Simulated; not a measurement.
## Molecular dynamics of La8H15, charge -1

The input (input.yaml):

```yaml
crystal:
  lattice:
    - [0.0, 5.78034, 5.78034]
    - [5.78034, 0.0, 5.78034]
    - [5.78034, 5.78034, 0.0]
  atoms:
    - { symbol: La, position: [0.0131994, -0.01126318, 0.00449879] }
    - { symbol: H, position: [0.15268484, 0.06746317, 0.14222248] }
    - { symbol: La, position: [-0.00482319, 0.0118383, 0.50248728] }
    - { symbol: H, position: [0.11108646, 0.14671303, 0.62652425] }
    - { symbol: H, position: [0.36937273, 0.36823544, 0.88025002] }
    - { symbol: La, position: [0.00389196, 0.4962839, -8.08e-06] }
    - { symbol: H, position: [0.09831618, 0.62388548, 0.1229098] }
    - { symbol: H, position: [0.36724312, 0.90816804, 0.36937215] }
    - { symbol: La, position: [0.00097663, 0.50158497, 0.49840668] }
    - { symbol: H, position: [0.10506065, 0.62190692, 0.6333082] }
    - { symbol: H, position: [0.38306012, 0.87947371, 0.87568356] }
    - { symbol: La, position: [0.49347212, 0.00160616, 0.0072213] }
    - { symbol: H, position: [0.63007499, 0.14206058, 0.10009648] }
    - { symbol: H, position: [0.87489529, 0.37872692, 0.37072968] }
    - { symbol: La, position: [0.50369354, -0.001116, 0.4919538] }
    - { symbol: H, position: [0.60846199, 0.17250907, 0.56266053] }
    - { symbol: H, position: [0.85143746, 0.36490364, 0.90856888] }
    - { symbol: La, position: [0.50261393, 0.50190525, -0.00439734] }
    - { symbol: H, position: [0.61114862, 0.63695544, 0.12645377] }
    - { symbol: H, position: [0.86914601, 0.87977468, 0.36645897] }
    - { symbol: La, position: [0.4948078, 0.49776165, 0.50294175] }
    - { symbol: H, position: [0.62110984, 0.62458658, 0.62589953] }
    - { symbol: H, position: [0.85964422, 0.86621692, 0.884576] }
total_charge: -1
basis:
  ecutwfc: 420.0
kpoints:
  mp_grid: { grid: [2, 2, 2] }
hamiltonian:
  xc: pbe
scf:
  occupations: { method: fermi_dirac, width: 0.05 }
  lower_state_search: "off"
md:
  timestep: 0.5
  n_steps: 60
  ensemble: nvt_nose_hoover
  temperature: 1440.0
  initial_velocities: maxwell_boltzmann
  seed: 907953
  nose_hoover: { tau: 50.0, chain_length: 5 }
```

Run as:

```bash
$ dft run input.yaml --threads 1 --pin off --max-ram 3072MiB --backend cpu --events-out ev --progress --plain --runs-dir out
```

It goes on from the last frame of an earlier run, with new velocities.

Output, in part (one step line in 3):

```
md step     0: t =     0.00 fs  T =  1440.0 K  F+E_penalty+E_count = -50243.20886459 eV  E_kin = 4.094957 eV  conserved = -50239.11390782 eV  (10 SCF iters)
md step     3: t =     1.50 fs  T =  1420.2 K  F+E_penalty+E_count = -50243.15241251 eV  E_kin = 4.038608 eV  conserved = -50239.11380877 eV  (9 SCF iters)
md step     6: t =     3.00 fs  T =  1341.7 K  F+E_penalty+E_count = -50242.92884481 eV  E_kin = 3.815485 eV  conserved = -50239.11349044 eV  (4 SCF iters)
md step     9: t =     4.50 fs  T =  1220.5 K  F+E_penalty+E_count = -50242.58297962 eV  E_kin = 3.470696 eV  conserved = -50239.11299249 eV  (3 SCF iters)
md step    12: t =     6.00 fs  T =  1081.2 K  F+E_penalty+E_count = -50242.18505607 eV  E_kin = 3.074769 eV  conserved = -50239.11241561 eV  (3 SCF iters)
md step    15: t =     7.50 fs  T =   952.6 K  F+E_penalty+E_count = -50241.81626937 eV  E_kin = 2.709022 eV  conserved = -50239.11191927 eV  (3 SCF iters)
md step    18: t =     9.00 fs  T =   859.4 K  F+E_penalty+E_count = -50241.54697249 eV  E_kin = 2.443828 eV  conserved = -50239.11164506 eV  (3 SCF iters)
md step    21: t =    10.50 fs  T =   815.3 K  F+E_penalty+E_count = -50241.41648014 eV  E_kin = 2.318606 eV  conserved = -50239.11164762 eV  (3 SCF iters)
md step    24: t =    12.00 fs  T =   821.0 K  F+E_penalty+E_count = -50241.42582134 eV  E_kin = 2.334729 eV  conserved = -50239.11186404 eV  (3 SCF iters)
md step    27: t =    13.50 fs  T =   866.2 K  F+E_penalty+E_count = -50241.54557303 eV  E_kin = 2.463284 eV  conserved = -50239.11219143 eV  (3 SCF iters)
md step    30: t =    15.00 fs  T =   934.8 K  F+E_penalty+E_count = -50241.72933971 eV  E_kin = 2.658363 eV  conserved = -50239.11255642 eV  (7 SCF iters)
md step    33: t =    16.50 fs  T =  1008.5 K  F+E_penalty+E_count = -50241.92474176 eV  E_kin = 2.867906 eV  conserved = -50239.11289038 eV  (3 SCF iters)
md step    36: t =    18.00 fs  T =  1070.6 K  F+E_penalty+E_count = -50242.08435280 eV  E_kin = 3.044561 eV  conserved = -50239.11309158 eV  (3 SCF iters)
md step    39: t =    19.50 fs  T =  1110.9 K  F+E_penalty+E_count = -50242.17904770 eV  E_kin = 3.158969 eV  conserved = -50239.11309296 eV  (3 SCF iters)
md step    42: t =    21.00 fs  T =  1128.0 K  F+E_penalty+E_count = -50242.20599880 eV  E_kin = 3.207820 eV  conserved = -50239.11294200 eV  (3 SCF iters)
md step    45: t =    22.50 fs  T =  1128.2 K  F+E_penalty+E_count = -50242.18279740 eV  E_kin = 3.208180 eV  conserved = -50239.11276651 eV  (4 SCF iters)
md step    48: t =    24.00 fs  T =  1118.8 K  F+E_penalty+E_count = -50242.13119871 eV  E_kin = 3.181446 eV  conserved = -50239.11267316 eV  (3 SCF iters)
md step    51: t =    25.50 fs  T =  1104.0 K  F+E_penalty+E_count = -50242.06306000 eV  E_kin = 3.139334 eV  conserved = -50239.11267539 eV  (3 SCF iters)
md step    54: t =    27.00 fs  T =  1083.4 K  F+E_penalty+E_count = -50241.97754305 eV  E_kin = 3.080959 eV  conserved = -50239.11272518 eV  (3 SCF iters)
md step    57: t =    28.50 fs  T =  1055.0 K  F+E_penalty+E_count = -50241.86855691 eV  E_kin = 3.000177 eV  conserved = -50239.11273795 eV  (3 SCF iters)
md step    60: t =    30.00 fs  T =  1018.3 K  F+E_penalty+E_count = -50241.73509522 eV  E_kin = 2.895822 eV  conserved = -50239.11267499 eV  (7 SCF iters)
```

All steps were run. The conserved energy stayed within 0.1 meV per atom of its start (net change 0.054 meV per atom), so the integration is sound. The mean temperature of the second half is 25 % below the set value. A run of 0.03 ps of so small a system gives no equilibrium averages. Limits of this set-up: coarse k mesh, charged cell in a uniform background, uncorrected.

Mean squared displacements from the first frame to the last, about the centre of mass: La 0.02 Å², H 0.16 Å².

Last frame:

```xyz
23
Lattice="0.0000 5.7803 5.7803 5.7803 0.0000 5.7803 5.7803 5.7803 0.0000" Properties=species:S:1:pos:R:3
La 0.002 0.124 0.077
H 1.425 1.477 1.461
La 3.004 2.996 0.013
H 4.452 4.484 1.430
H 7.237 7.705 4.286
La 2.951 -0.028 2.815
H 4.410 1.320 4.267
H 7.387 4.362 7.235
La 5.742 2.789 2.870
H 7.196 4.347 4.574
H 10.252 7.183 7.202
La 0.155 2.816 2.758
H 1.261 4.275 4.814
H 4.623 7.260 7.300
La 2.633 5.733 3.006
H 4.571 7.305 3.955
H 7.374 10.095 7.505
La 2.768 2.864 5.742
H 4.366 4.325 7.076
H 6.896 6.973 9.996
La 5.870 5.885 5.877
H 7.625 6.862 6.853
H 10.187 10.173 9.877
```

The run took 10 min on 1 CPU thread of a shared host.
